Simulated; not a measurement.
# TaB2Mo: band structure with PBEsol

The system is TaB2Mo.

```
CELL_PARAMETERS angstrom
3.12205 0.00000 0.00000
0.00000 1.61160 4.28445
0.00000 -1.61160 4.28445
ATOMIC_POSITIONS crystal
Ta 0.00000 0.14600 0.14600
Mo 0.50000 0.85565 0.85565
B 0.00000 0.43972 0.43972
B 0.50000 0.55863 0.55863
```

The cell comes from a database or a generator and needn't be the stable form of this composition.

| Quantity | Value |
| --- | --- |
| Program | unnamed code |
| Task | band structure |
| Functional | PBEsol |
| Potentials or basis | built-in PAW |
| Cutoff | 420 eV (not typed: the program's choice for these potentials) |
| k mesh | 9 × 9 × 9 |
| Occupations | fermi-dirac, width 0.05 eV |
| Spin | no spin polarisation |
| Path | [["G", "X", "S", "R", "A", "Z", "G", "Y", "X1", "A1", "T", "Y"], ["Z", "T"]] |
| Points for each segment of the path | 14 |

```json
{"Pressure": "-4.5 GPa", "Largest force": "0.021 eV/Å", "Band gap on the k mesh": "none (metal or under the smearing width)"}
```

Forces on the atoms (eV/Å):
```
Ta   0.000  0.000  0.021
Mo   0.000  0.000  0.002
B    0.000  0.000 -0.020
B    0.000  0.000 -0.004
```

Stress tensor (GPa, compression positive):
```
-4.65  0.00  0.00
 0.00 -4.30  0.00
 0.00  0.00 -4.45
```

Levels at the corners of the path, in eV from the Fermi level:
```
point  band 12  band 13  band 14  band 15  band 16  band 17  band 18  band 19  band 20  band 21
    Γ    -3.97    -3.94    -3.72    -1.84    -0.59    -0.13     0.13     1.71     2.44     2.97
    X    -4.98    -4.42    -3.08    -1.80    -1.61    -0.65     0.01     1.42     3.16     3.40
    S    -4.86    -4.49    -3.39    -2.19    -1.58     0.03     0.43     1.36     2.34     3.50
    R    -5.43    -4.34    -4.18    -2.26    -2.17     1.66     2.31     3.59     4.42     5.58
    A    -5.73    -4.17    -4.09    -2.09    -1.98     1.30     2.14     2.84     4.16     5.45
    Z    -4.94    -4.40    -4.25    -2.96    -2.56     1.99     2.27     3.04     3.41     3.80
    Γ    -3.97    -3.94    -3.72    -1.84    -0.59    -0.13     0.13     1.71     2.44     2.97
    Y    -4.38    -3.99    -3.92    -2.64    -0.23     0.40     1.31     1.64     2.81     3.08
   X1    -4.98    -4.42    -3.08    -1.80    -1.61    -0.65     0.01     1.42     3.16     3.40
   A1    -5.73    -4.17    -4.09    -2.09    -1.98     1.30     2.14     2.84     4.16     5.45
    T    -4.71    -3.41    -2.85    -2.62    -2.14    -1.04     0.14     0.33     0.95     2.13
    Y    -4.38    -3.99    -3.92    -2.64    -0.23     0.40     1.31     1.64     2.81     3.08
    Z    -4.94    -4.40    -4.25    -2.96    -2.56     1.99     2.27     3.04     3.41     3.80
    T    -4.71    -3.41    -2.85    -2.62    -2.14    -1.04     0.14     0.33     0.95     2.13
```

It took 17 s on 2 threads of Arm Neoverse V2 (shared host), peak memory 0.45 GiB.

Caveat: spin-orbit coupling is left out, which moves the levels of the heavy elements; the PAW data sets come from PBE, with cores solved anew for the run's functional, which leaves a small shift of forces and pressure.
